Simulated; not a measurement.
# HfSi3: what a guessed cell relaxes into, part 2 of 2

The task: take a trial cell of HfSi3 to zero force and stress.

DFT PBE, scalar-relativistic, plane waves, PAW. The steps go on from the part before.

## (4) Relaxation on the finer mesh

The end of the coarse run is made exact in the group found at a tolerance of 0.06 Å and reduced to its primitive cell.

The input, input.yaml:

```yaml
crystal:
  lattice:
    - [1.84140537, -2.2752481284, 0.0]
    - [1.84140537, 2.2752481284, 0.0]
    - [0.0, 0.0, 7.7353607784]
  atoms:
    - { symbol: Hf, position: [0.0, 0.0, 0.0] }
    - { symbol: Si, position: [0.5, 0.5, 0.7371661755] }
    - { symbol: Si, position: [0.0, 0.0, 0.5] }
    - { symbol: Si, position: [0.5, 0.5, 0.2628338245] }
basis:
  ecutwfc: 420
kpoints:
  mp_grid: { grid: [16, 16, 6] }
hamiltonian:
  xc: pbe
scf:
  occupations: { method: gaussian, width: 0.1 }
output:
  forces: true
  stress: true
  eigenvalues: true
  write_density: true
  write_potential: true
  elf: true
  volumetric_format: npy
relax:
  adjacent_minimum: "off"
  f_tol: 0.01
  max_steps: 80
  cell: { stress_tol: 0.05 }
```

Run with:

```console
$ dft run input.yaml --threads 1 --pin off --max-ram 2560MiB --backend cpu --events-out ev --progress --plain --runs-dir out
```

What it wrote:

```text
Warning: RAYON_NUM_THREADS=1 ignored (pool sized by the plan → 1); use --threads N
Engine: dft, x86_64-unknown-linux-gnu
Pseudopotentials: kind: paw
Pseudopotential: Hf, paw, valence charge 26, recommended cutoff 420 eV (normal), Hf.paw
Pseudopotential: Si, paw, valence charge 4, recommended cutoff 420 eV (normal), Si.paw
Functional definition: PBE
  parameter kappa = 0.804
  parameter beta = 0.06672455060314922
  exchange = pbe_x(kappa = kappa, mu = beta*pi^2/3)
  correlation = pbe_c(beta = beta)
Crystal: 4 atoms, lattice volume = 64.817 Å³
Basis set: ecut = 420 eV, 1253 PW (Γ), exchange–correlation on 40×40×108 points (8 copies of the dense FFT grid, shifted against one another)
Bands: 23, of which v1, the nominal top of the filled ones, is band 19 counted from 1 (18 counted from 0)
Symmetry: 8 space group operations
Space group: Cmmm (ITA 65), of the structure as read, at distance tolerance 4.0e-5 Å
k-points: 292 of 1536
Non-local potential: Hf, projectors of the file, l = 0: 3, l = 1: 2, l = 2: 2, l = 3: 3
Non-local potential: Si, projectors of the file, l = 0: 2, l = 1: 2, l = 2: 2
PAW form: soft (Blöchl's): semilocal exchange-correlation on the pseudo side does not see the compensation charge
PAW one-centre angular grid: Hf, 590 points (default); XC on 64 Gauss nodes
PAW one-centre angular grid: Si, 110 points (default); XC on 64 Gauss nodes
Initial density: superposition of atomic densities (neutral atoms: chi_scale 0, normalization atom), corrected by the library's trained network
Initial wavefunctions: pseudopotential atomic-orbital guess
Functional: x = pbe(κ = 0.804, μ = 0.2195149727645171), c = pbe(β = 0.06672455060314922)
SCF iter   1: F=—  HF=-17628.393672 eV  |F-HF|=—  |Δ(HF+E_count)|=         —  Δρ=4.23e-3  dr2=8.10e-2  ethr=1.77e-3  ⟨swp⟩=5.4  Hψ=29193  notcnv=0
preconditioner: auto → Kerker (q_TF=auto, 2.496 Å⁻¹)  [metal: Δε(μ)=0.001 eV  Ē_g=9.977 eV  σ=0.100 eV  W_gap=0.01  n_scr=18 (ndim 8)  ℏωp=25.3 eV  f_vac=0.000  D(μ)=1.74/eV (n_scr^D=8)]
SCF iter   2: F=—  HF=-17628.388802 eV  |F-HF|=—  |Δ(HF+E_count)|=   4.87e-3  Δρ=1.93e-3  dr2=1.39e-2  ethr=2.13e-4  ⟨swp⟩=1.0  Hψ=9056  notcnv=0
SCF iter   3: F=—  HF=-17628.388127 eV  |F-HF|=—  |Δ(HF+E_count)|=   6.74e-4  Δρ=6.32e-4  dr2=7.75e-4  ethr=3.67e-5  ⟨swp⟩=2.7  Hψ=10800  notcnv=0
SCF iter   4: F=—  HF=-17628.387881 eV  |F-HF|=—  |Δ(HF+E_count)|=   2.47e-4  Δρ=4.25e-4  dr2=1.45e-4  ethr=2.04e-6  ⟨swp⟩=2.0  Hψ=12129  notcnv=0
SCF iter   5: F=—  HF=-17628.387864 eV  |F-HF|=—  |Δ(HF+E_count)|=   1.65e-5  Δρ=5.24e-5  dr2=2.48e-6  ethr=3.82e-7  ⟨swp⟩=2.0  Hψ=12220  notcnv=0
SCF iter   6: F=—  HF=-17628.387938 eV  |F-HF|=—  |Δ(HF+E_count)|=   7.35e-5  Δρ=2.18e-5  dr2=7.30e-7  ethr=6.53e-9  ⟨swp⟩=2.0  Hψ=12239  notcnv=0
SCF iter   7: F=-17628.387937 eV  HF=-17628.387937 eV  |F-HF|=2.21e-8  |Δ(HF+E_count)|=   8.50e-8  Δρ=5.32e-6  dr2=3.40e-8  ethr=2.63e-10  ⟨swp⟩=7.2  Hψ=49170  notcnv=0
SCF 1 converged in 7 iterations: F = -17628.387937 eV  dr2 = 3.40e-8
relax step   1: F+E_penalty+E_count = -17628.38793746 eV  Δ(F+E_penalty+E_count) = +0.000e0 eV  max|allowed force component| = 2.075e-1 eV/Å  Δτ_max = 0.0000 Å  P = -0.089 GPa  Ω = 64.817 Å³  (7 SCF iters, dr2 threshold 1.00e-7 eV, accepted)
Crystal: 4 atoms, lattice volume = 64.201 Å³
Basis set: ecut = 420 eV, 1247 PW (Γ), exchange–correlation on 40×40×108 points (8 copies of the dense FFT grid, shifted against one another)
Initial density: handed on by an earlier stage of this run
Initial wavefunctions: those handed on with the density
iter 1 solved again at ethr=2.54e-4 eV; its pass at ethr=3.10e-3 eV (dr2=9.65e-2 eV) is discarded
SCF iter   1: F=—  HF=-17628.413682 eV  |F-HF|=—  |Δ(HF+E_count)|=         —  Δρ=4.52e-3  dr2=1.03e-1  ethr=2.54e-4  ⟨swp⟩=1.0  Hψ=39120  notcnv=0
preconditioner: auto → Kerker (q_TF=auto, 2.500 Å⁻¹)  [metal: Δε(μ)=0.006 eV  Ē_g=9.959 eV  σ=0.100 eV  W_gap=0.03  n_scr=18 (ndim 8)  ℏωp=25.4 eV  f_vac=0.000  D(μ)=1.62/eV (n_scr^D=4)]
SCF iter   2: F=—  HF=-17628.405795 eV  |F-HF|=—  |Δ(HF+E_count)|=   7.89e-3  Δρ=2.04e-3  dr2=1.97e-2  ethr=2.54e-4  ⟨swp⟩=1.2  Hψ=6770  notcnv=0
SCF iter   3: F=—  HF=-17628.403976 eV  |F-HF|=—  |Δ(HF+E_count)|=   1.82e-3  Δρ=6.08e-4  dr2=7.97e-4  ethr=5.18e-5  ⟨swp⟩=2.0  Hψ=9926  notcnv=0
SCF iter   4: F=—  HF=-17628.403575 eV  |F-HF|=—  |Δ(HF+E_count)|=   4.01e-4  Δρ=3.63e-4  dr2=1.27e-4  ethr=2.10e-6  ⟨swp⟩=2.0  Hψ=12007  notcnv=0
SCF iter   5: F=—  HF=-17628.403625 eV  |F-HF|=—  |Δ(HF+E_count)|=   4.98e-5  Δρ=8.59e-5  dr2=7.09e-6  ethr=3.35e-7  ⟨swp⟩=2.0  Hψ=12241  notcnv=0
SCF iter   6: F=—  HF=-17628.403623 eV  |F-HF|=—  |Δ(HF+E_count)|=   1.61e-6  Δρ=2.07e-5  dr2=4.88e-7  ethr=1.86e-8  ⟨swp⟩=2.0  Hψ=12257  notcnv=0
SCF iter   7: F=-17628.403623 eV  HF=-17628.403623 eV  |F-HF|=7.32e-8  |Δ(HF+E_count)|=   9.77e-8  Δρ=6.39e-6  dr2=2.72e-8  ethr=1.05e-9  ⟨swp⟩=10.6  Hψ=57886  notcnv=0
SCF 2 converged in 7 iterations: F = -17628.403623 eV  dr2 = 2.72e-8
  Residual-converged pass: ⟨swp⟩=1.0  Hψ=7892  notcnv=0  max |occ|·‖R‖ = 7.1e-9 eV (tolerance 1.0e-8 eV)  dr2=2.72e-8  dr2_onsite=8.20e-8  max |Δocc| = 2.6e-10
relax step   2: F+E_penalty+E_count = -17628.40362327 eV  Δ(F+E_penalty+E_count) = -1.569e-2 eV  max|allowed force component| = 3.785e-4 eV/Å  Δτ_max = 0.0295 Å  P = +1.008 GPa  Ω = 64.201 Å³  energy of the carried Pulay correction = +1.229e-4 eV  (7 SCF iters, dr2 threshold 4.00e-7 eV, accepted)
Crystal: 4 atoms, lattice volume = 64.782 Å³
Basis set: ecut = 420 eV, 1259 PW (Γ), exchange–correlation on 40×40×108 points (8 copies of the dense FFT grid, shifted against one another)
iter 1 solved again at ethr=2.98e-5 eV; its pass at ethr=3.10e-3 eV (dr2=1.13e-2 eV) is discarded
SCF iter   1: F=—  HF=-17628.409453 eV  |F-HF|=—  |Δ(HF+E_count)|=         —  Δρ=1.39e-3  dr2=1.11e-2  ethr=2.98e-5  ⟨swp⟩=1.4  Hψ=33473  notcnv=0
preconditioner: auto → Kerker (q_TF=auto, 2.496 Å⁻¹)  [metal: Δε(μ)=0.014 eV  Ē_g=9.902 eV  σ=0.100 eV  W_gap=0.08  n_scr=18 (ndim 8)  ℏωp=25.3 eV  f_vac=0.000  D(μ)=1.61/eV (n_scr^D=4)]
SCF iter   2: F=—  HF=-17628.408672 eV  |F-HF|=—  |Δ(HF+E_count)|=   7.81e-4  Δρ=6.75e-4  dr2=2.38e-3  ethr=2.92e-5  ⟨swp⟩=1.1  Hψ=6742  notcnv=0
SCF iter   3: F=—  HF=-17628.408470 eV  |F-HF|=—  |Δ(HF+E_count)|=   2.01e-4  Δρ=2.34e-4  dr2=1.03e-4  ethr=6.26e-6  ⟨swp⟩=2.0  Hψ=9957  notcnv=0
SCF iter   4: F=—  HF=-17628.408480 eV  |F-HF|=—  |Δ(HF+E_count)|=   9.58e-6  Δρ=1.34e-4  dr2=1.70e-5  ethr=2.72e-7  ⟨swp⟩=2.0  Hψ=12079  notcnv=0
SCF iter   5: F=—  HF=-17628.408476 eV  |F-HF|=—  |Δ(HF+E_count)|=   4.12e-6  Δρ=2.71e-5  dr2=4.28e-7  ethr=4.47e-8  ⟨swp⟩=2.0  Hψ=12260  notcnv=0
SCF iter   6: F=-17628.408476 eV  HF=-17628.408476 eV  |F-HF|=2.17e-8  |Δ(HF+E_count)|=   2.57e-7  Δρ=7.35e-6  dr2=4.73e-8  ethr=1.05e-9  ⟨swp⟩=10.2  Hψ=63203  notcnv=0
SCF 3 converged in 6 iterations: F = -17628.408476 eV  dr2 = 4.73e-8
relax step   3: F+E_penalty+E_count = -17628.40847560 eV  Δ(F+E_penalty+E_count) = -4.852e-3 eV  max|allowed force component| = 1.609e-2 eV/Å  Δτ_max = 0.0018 Å  P = -0.010 GPa  Ω = 64.782 Å³  energy of the carried Pulay correction = +7.024e-6 eV  (6 SCF iters, dr2 threshold 4.00e-7 eV, accepted)
Crystal: 4 atoms, lattice volume = 64.734 Å³
iter 1 solved again at ethr=3.30e-6 eV; its pass at ethr=3.10e-3 eV (dr2=1.25e-3 eV) is discarded
SCF iter   1: F=—  HF=-17628.409340 eV  |F-HF|=—  |Δ(HF+E_count)|=         —  Δρ=8.75e-4  dr2=1.38e-3  ethr=3.30e-6  ⟨swp⟩=2.0  Hψ=37483  notcnv=0
preconditioner: auto → Kerker (q_TF=auto, 2.497 Å⁻¹)  [metal: Δε(μ)=0.009 eV  Ē_g=9.915 eV  σ=0.100 eV  W_gap=0.05  n_scr=18 (ndim 8)  ℏωp=25.3 eV  f_vac=0.000  D(μ)=1.43/eV (n_scr^D=4)]
SCF iter   2: F=—  HF=-17628.409213 eV  |F-HF|=—  |Δ(HF+E_count)|=   1.27e-4  Δρ=4.87e-4  dr2=2.97e-4  ethr=3.30e-6  ⟨swp⟩=1.2  Hψ=6785  notcnv=0
SCF iter   3: F=—  HF=-17628.409250 eV  |F-HF|=—  |Δ(HF+E_count)|=   3.63e-5  Δρ=1.35e-4  dr2=1.79e-5  ethr=7.80e-7  ⟨swp⟩=2.0  Hψ=9487  notcnv=0
SCF iter   4: F=—  HF=-17628.409235 eV  |F-HF|=—  |Δ(HF+E_count)|=   1.44e-5  Δρ=7.04e-5  dr2=3.35e-6  ethr=4.72e-8  ⟨swp⟩=2.0  Hψ=12261  notcnv=0
SCF iter   5: F=-17628.409234 eV  HF=-17628.409235 eV  |F-HF|=2.41e-7  |Δ(HF+E_count)|=   7.50e-7  Δρ=1.46e-5  dr2=2.41e-7  ethr=1.05e-9  ⟨swp⟩=8.0  Hψ=55385  notcnv=0
SCF 4 converged in 5 iterations: F = -17628.409234 eV  dr2 = 2.41e-7
relax step   4: F+E_penalty+E_count = -17628.40923441 eV  Δ(F+E_penalty+E_count) = -7.588e-4 eV  max|allowed force component| = 3.427e-3 eV/Å  Δτ_max = 0.0049 Å  P = -0.039 GPa  Ω = 64.734 Å³  energy of the carried Pulay correction = +1.649e-5 eV  (5 SCF iters, dr2 threshold 4.00e-7 eV, accepted)
Crystal: 4 atoms, lattice volume = 64.739 Å³
iter 1 solved again at ethr=9.38e-8 eV; its pass at ethr=3.10e-3 eV (dr2=3.56e-5 eV) is discarded
SCF iter   1: F=—  HF=-17628.409424 eV  |F-HF|=—  |Δ(HF+E_count)|=         —  Δρ=2.34e-4  dr2=3.80e-5  ethr=9.38e-8  ⟨swp⟩=2.4  Hψ=37121  notcnv=0
preconditioner: auto → Kerker (q_TF=auto, 2.496 Å⁻¹)  [metal: Δε(μ)=0.004 eV  Ē_g=9.911 eV  σ=0.100 eV  W_gap=0.02  n_scr=18 (ndim 8)  ℏωp=25.3 eV  f_vac=0.000  D(μ)=1.45/eV (n_scr^D=4)]
SCF iter   2: F=—  HF=-17628.409493 eV  |F-HF|=—  |Δ(HF+E_count)|=   6.85e-5  Δρ=1.40e-4  dr2=1.14e-5  ethr=9.38e-8  ⟨swp⟩=1.0  Hψ=6727  notcnv=0
SCF iter   3: F=—  HF=-17628.409491 eV  |F-HF|=—  |Δ(HF+E_count)|=   1.25e-6  Δρ=3.32e-5  dr2=8.90e-7  ethr=2.99e-8  ⟨swp⟩=2.3  Hψ=11801  notcnv=0
SCF iter   4: F=-17628.409490 eV  HF=-17628.409490 eV  |F-HF|=9.66e-8  |Δ(HF+E_count)|=   9.07e-7  Δρ=1.33e-5  dr2=1.60e-7  ethr=8.75e-10  ⟨swp⟩=10.8  Hψ=64985  notcnv=0
SCF 5 converged in 4 iterations: F = -17628.409490 eV  dr2 = 1.60e-7
relax step   5: F+E_penalty+E_count = -17628.40949037 eV  Δ(F+E_penalty+E_count) = -2.560e-4 eV  max|allowed force component| = 1.911e-3 eV/Å  Δτ_max = 0.0010 Å  P = -0.022 GPa  Ω = 64.739 Å³  energy of the carried Pulay correction = +1.555e-5 eV  (4 SCF iters, dr2 threshold 3.32e-7 eV, accepted)
Initial wavefunctions: pseudopotential atomic-orbital guess (no wavefunctions were taken with the density)
iter 1 solved again at ethr=1.07e-7 eV; its pass at ethr=3.10e-3 eV (dr2=4.08e-5 eV) is discarded
SCF iter   1: F=—  HF=-17628.409441 eV  |F-HF|=—  |Δ(HF+E_count)|=         —  Δρ=2.19e-5  dr2=1.59e-7  ethr=1.07e-7  ⟨swp⟩=3.0  Hψ=47488  notcnv=0
preconditioner: auto → Kerker (q_TF=auto, 2.496 Å⁻¹)  [metal: Δε(μ)=0.005 eV  Ē_g=9.912 eV  σ=0.100 eV  W_gap=0.03  n_scr=18 (ndim 8)  ℏωp=25.3 eV  f_vac=0.000  D(μ)=1.45/eV (n_scr^D=4)]
SCF iter   2: F=—  HF=-17628.409513 eV  |F-HF|=—  |Δ(HF+E_count)|=   7.24e-5  Δρ=1.23e-5  dr2=5.29e-8  ethr=4.19e-10  ⟨swp⟩=2.1  Hψ=12180  notcnv=0
SCF iter   3: F=—  HF=-17628.409513 eV  |F-HF|=—  |Δ(HF+E_count)|=   5.18e-8  Δρ=4.83e-6  dr2=1.50e-8  ethr=1.39e-10  ⟨swp⟩=2.5  Hψ=12487  notcnv=0
SCF iter   4: F=—  HF=-17628.409513 eV  |F-HF|=—  |Δ(HF+E_count)|=   5.45e-9  Δρ=1.39e-6  dr2=9.03e-10  ethr=3.94e-11  ⟨swp⟩=2.0  Hψ=12254  notcnv=0
SCF iter   5: F=—  HF=-17628.409513 eV  |F-HF|=—  |Δ(HF+E_count)|=  5.53e-10  Δρ=3.83e-7  dr2=8.68e-11  ethr=2.38e-12  ⟨swp⟩=2.1  Hψ=12170  notcnv=0
SCF iter   6: F=-17628.409513 eV  HF=-17628.409513 eV  |F-HF|=0.00e0  |Δ(HF+E_count)|=  7.28e-12  Δρ=9.71e-8  dr2=5.98e-12  ethr=1.00e-12  ⟨swp⟩=5.6  Hψ=31006  notcnv=0
SCF 6 converged in 6 iterations: F = -17628.409513 eV  dr2 = 5.98e-12
relax step   6: F+E_penalty+E_count = -17628.40951342 eV  Δ(F+E_penalty+E_count) = -2.305e-5 eV  max|allowed force component| = 1.901e-3 eV/Å  Δτ_max = 0.0000 Å  P = -0.019 GPa  Ω = 64.739 Å³  stress off target by 4.54e-2 GPa  SCF on the basis re-selected at this cell (its energy is not comparable with the rows above)  (6 SCF iters)
basis re-selected at this cell: Δ(F+E_penalty+E_count) = -2.305e-5 eV, ΔP = +0.002 GPa vs the last step (what re-selecting the basis moved, of the pressure what is left beyond the Pulay correction that the steps carried, after the strain that the cell walked since its last selection, with what the two solves' SCF thresholds leave and, on support functions, any second-order correction that the steps lacked; it is no measure of the basis error at this ecutwfc). This SCF's stress stands 4.54e-2 GPa from its target on what of the cell is left free (relax.cell.stress_tol is 5.00e-2 GPa) and its largest allowed force component is 1.90e-3 eV/Å (relax.f_tol is 1.00e-2 eV/Å): within both
SCF converged after 6 iterations
Free energy (F): -17628.409513 eV
Harris-Foulkes:  -17628.409513 eV  (|F-HF|=0.00e0)
Internal energy: -17628.402281 eV  (E = F + TS)
E sigma→0 (E₀):  -17628.405897 eV
Entropy (-TS):   -0.007233 eV (-1.808 meV/atom)
Fermi energy:    13.807397 eV
--- Per-component energies (eV) ---
  E_band       = -10.924158
  E_kinetic    = 549.321437
  E_local      = -9220.334365  (includes V_loc(G=0)·N_el)
  E_nonlocal   = -1168.323632
  E_hartree    = 4411.927821
  E_xc         = -468.666892
  E_vxc        = -410.586520  (∫ρ·V_xc dr)
  E_paw        = -8465.009398  (= ΣΔE_a)
  E_vpaw       = 1415.143401  (= ΣTr[D̂ρ^β])
  E_aug_tail   = 0.000018  (compensation charges beyond the density's cutoff)
  E_ewald      = -3267.317270
  E_smearing   = -0.007233  (= −TS)
  E_closure    = 0.000000  (closes the sum)
  Σ components = -17628.409513   (vs F -17628.409513, Δ=0.00e0)
--- Forces (eV/Å), atoms counted from 1 ---
  atom   1  Hf     0.00000000     0.00000000     0.00000000
  atom   2  Si     0.00000000     0.00000000     0.00190056
  atom   3  Si     0.00000000     0.00000000     0.00000000
  atom   4  Si     0.00000000     0.00000000    -0.00190056
  max |Σ_I F_I| component: 2.17e-19 eV/Å
--- Stress (GPa, compression-positive) ---
       -0.002899       0.000000       0.000000
        0.000000      -0.045422       0.000000
        0.000000       0.000000      -0.010008
  P = ⅓ Tr σ = -0.0194 GPa (-0.194 kbar)
--- Band table (eV; the first three rows and the last of 292) ---
  k-point 0: bands = ["-47.5786", "-16.4987", "-15.8964", "-15.6964", "0.7957", "2.4544", "2.4639", "2.4754", "2.4945", "2.4987", "2.5276", "2.5806", "3.2803", "4.9643", "10.6613", "10.7921", "12.9114", "15.6556", "16.2463", "16.6818", "17.7048", "18.0985", "19.1050"]
  k-point 1: bands = ["-47.5786", "-16.4987", "-15.8964", "-15.6964", "0.8384", "2.4544", "2.4639", "2.4754", "2.4945", "2.4986", "2.5276", "2.5806", "3.0304", "5.3528", "9.5885", "11.7879", "12.9121", "15.5166", "16.5124", "16.6161", "17.5695", "18.3346", "19.1112"]
  k-point 2: bands = ["-47.5786", "-16.4987", "-15.8964", "-15.6964", "0.9379", "2.4545", "2.4639", "2.4754", "2.4945", "2.4985", "2.5276", "2.5806", "2.6461", "6.1604", "8.4715", "12.6212", "12.9135", "15.3540", "16.4449", "17.0442", "17.4243", "18.7204", "18.7740"]
  k-point 291: bands = ["-47.4490", "-16.7775", "-16.5330", "-16.2404", "2.4423", "2.4538", "2.4585", "2.5059", "2.5138", "2.5444", "2.5617", "7.5844", "7.8976", "8.0822", "10.2132", "10.4021", "11.2379", "11.3836", "11.4297", "12.7504", "13.2539", "14.0676", "14.6658"]
--- Relaxed structure (5 steps of the walk, 5 accepted, 1 SCFs on fresh bases) ---
  F+E_penalty+E_count = -17628.40951342 eV   max|allowed force component| = 1.901e-3 eV/Å   (the final SCF, on the basis selected at the relaxed cell)
  cell:  # Å, volume = 64.7387 Å³
    - [1.8254485302337877, -2.245568951493019, 0.0]
    - [1.8254485302337877, 2.245568951493019, 0.0]
    - [0.0, 0.0, 7.89656092973611]
  atoms:
    - { symbol: Hf, position: [-8.579666559271273e-35, -8.579666559271273e-35, 0.0] }
    - { symbol: Si, position: [0.5, 0.5, 0.7417199732468328] }
    - { symbol: Si, position: [2.533044412737233e-35, 2.533044412737233e-35, 0.5] }
    - { symbol: Si, position: [0.5, 0.5, 0.2582800267531672] }
```

Run time: 5.3 min. Hardware: 1 thread of Intel Xeon at 2.50GHz (Skylake/Cascade Lake), shared host; peak memory 0.65 GiB.

Step by step:

```
step  E - E(step 1) (eV/cell)  largest force component (eV/Å)  pressure (GPa)  volume (Å³)
   1                   0.0000                          0.2075           -0.09        64.82
   2                  -0.0157                          0.0004            1.01        64.20
   3                  -0.0205                          0.0161           -0.01        64.78
   4                  -0.0213                          0.0034           -0.04        64.73
   5                  -0.0216                          0.0019           -0.02        64.74
   6                  -0.0216                          0.0019           -0.02        64.74
```

Step 1 is the start. Step 6 repeats the geometry before it on a plane-wave basis chosen anew for that cell, so its energy need not be comparable with the rows above.

Lengths and angles in the start's conventional setting:

|  | before | after | change |
| --- | --- | --- | --- |
| a (Å) | 3.683 | 3.651 | -0.9 % |
| b (Å) | 4.550 | 4.491 | -1.3 % |
| c (Å) | 7.735 | 7.897 | +2.1 % |
| volume (Å³/atom) | 16.20 | 16.18 | -0.1 % |
| shortest distance (Å) | 2.599 | 2.641 | +1.6 % |
| space group (0.01 Å) | Cmmm | Cmmm | same |

Forces and stress were held to the start's 8 operations: a distortion of lower symmetry was not tested.

Axes a, b and c in the maps are those of this run's conventional cell (a, b, c = 3.651, 4.491, 7.897 Å).

Density in a lattice plane of the grid's cell (edges 3.65 and 7.90 Å, at 0.000 of the third edge), which holds Hf and Si.

Ten even steps from '0' (0.04 e/Å³) to '9' (35.50 e/Å³):
```
531000000013
000000000000
000000000000
000000000000
000000000000
000000000000
000000000000
000000000000
000000000000
000000000000
000000000000
000000000000
000000000000
000000000000
000000000000
000000000000
000000000000
000000000000
531000000013
962000000026
```
Columns run along the first of these edges and rows up along the second, over one cell in 12 and 20 even steps from the bottom left corner. Atoms in the plane (fractional): Hf at (0.00, 0.00), Si at (0.50, 0.74), Si at (0.00, 0.50), Si at (0.50, 0.26).

ELF in the same plane.

Ten even steps from '0' (0.10) to '9' (0.85):
```
997103430179
752036763025
001478887410
125774347752
126753635762
125874347852
456898889865
788877777888
358752125785
955641014655
358752125785
788877777888
456898889865
125874347852
126753635762
125774347752
001478887410
752036763025
997103430179
898301310389
```
Columns run along the first of these edges and rows up along the second, over one cell in 12 and 20 even steps from the bottom left corner. Atoms in the plane (fractional): Hf at (0.00, 0.00), Si at (0.50, 0.74), Si at (0.00, 0.50), Si at (0.50, 0.26).

Both are smooth fields of the valence electrons: close to the nuclei they are not physical.

The highest ELF values outside the cores: 0.81 on the Si–Si line, 0.9 Å from Si; 0.76 beside Si, off the lines to its neighbours, 0.9 Å from Si; 0.70 in the shell around Si, 0.9 Å from Si.

## (5) Summary of results

The summary covers parts 1 to 2. Changes of volume or cell count from the first structure of part 1.

| quantity | value |
| --- | --- |
| symmetry at the end (tolerance 0.05 Å) | space group Cmmm (No. 65) |
| conventional cell | a = 3.651 Å, b = 4.491 Å, c = 7.897 Å, α = 90.00°, β = 90.00°, γ = 90.00° |
| volume | 16.18 Å³/atom |
| energy over the elements | +0.10 eV/atom |
| gap on the mesh | none (metal) |

In words: The space group Cmmm (No. 65) is kept, and the volume per atom grows by 12.0 % from the first guess. With a positive formation energy it can't be a ground state. No finished test with a distortion of lower symmetry is shown, so the end may be a saddle point. Spin-orbit coupling is left out for Hf.
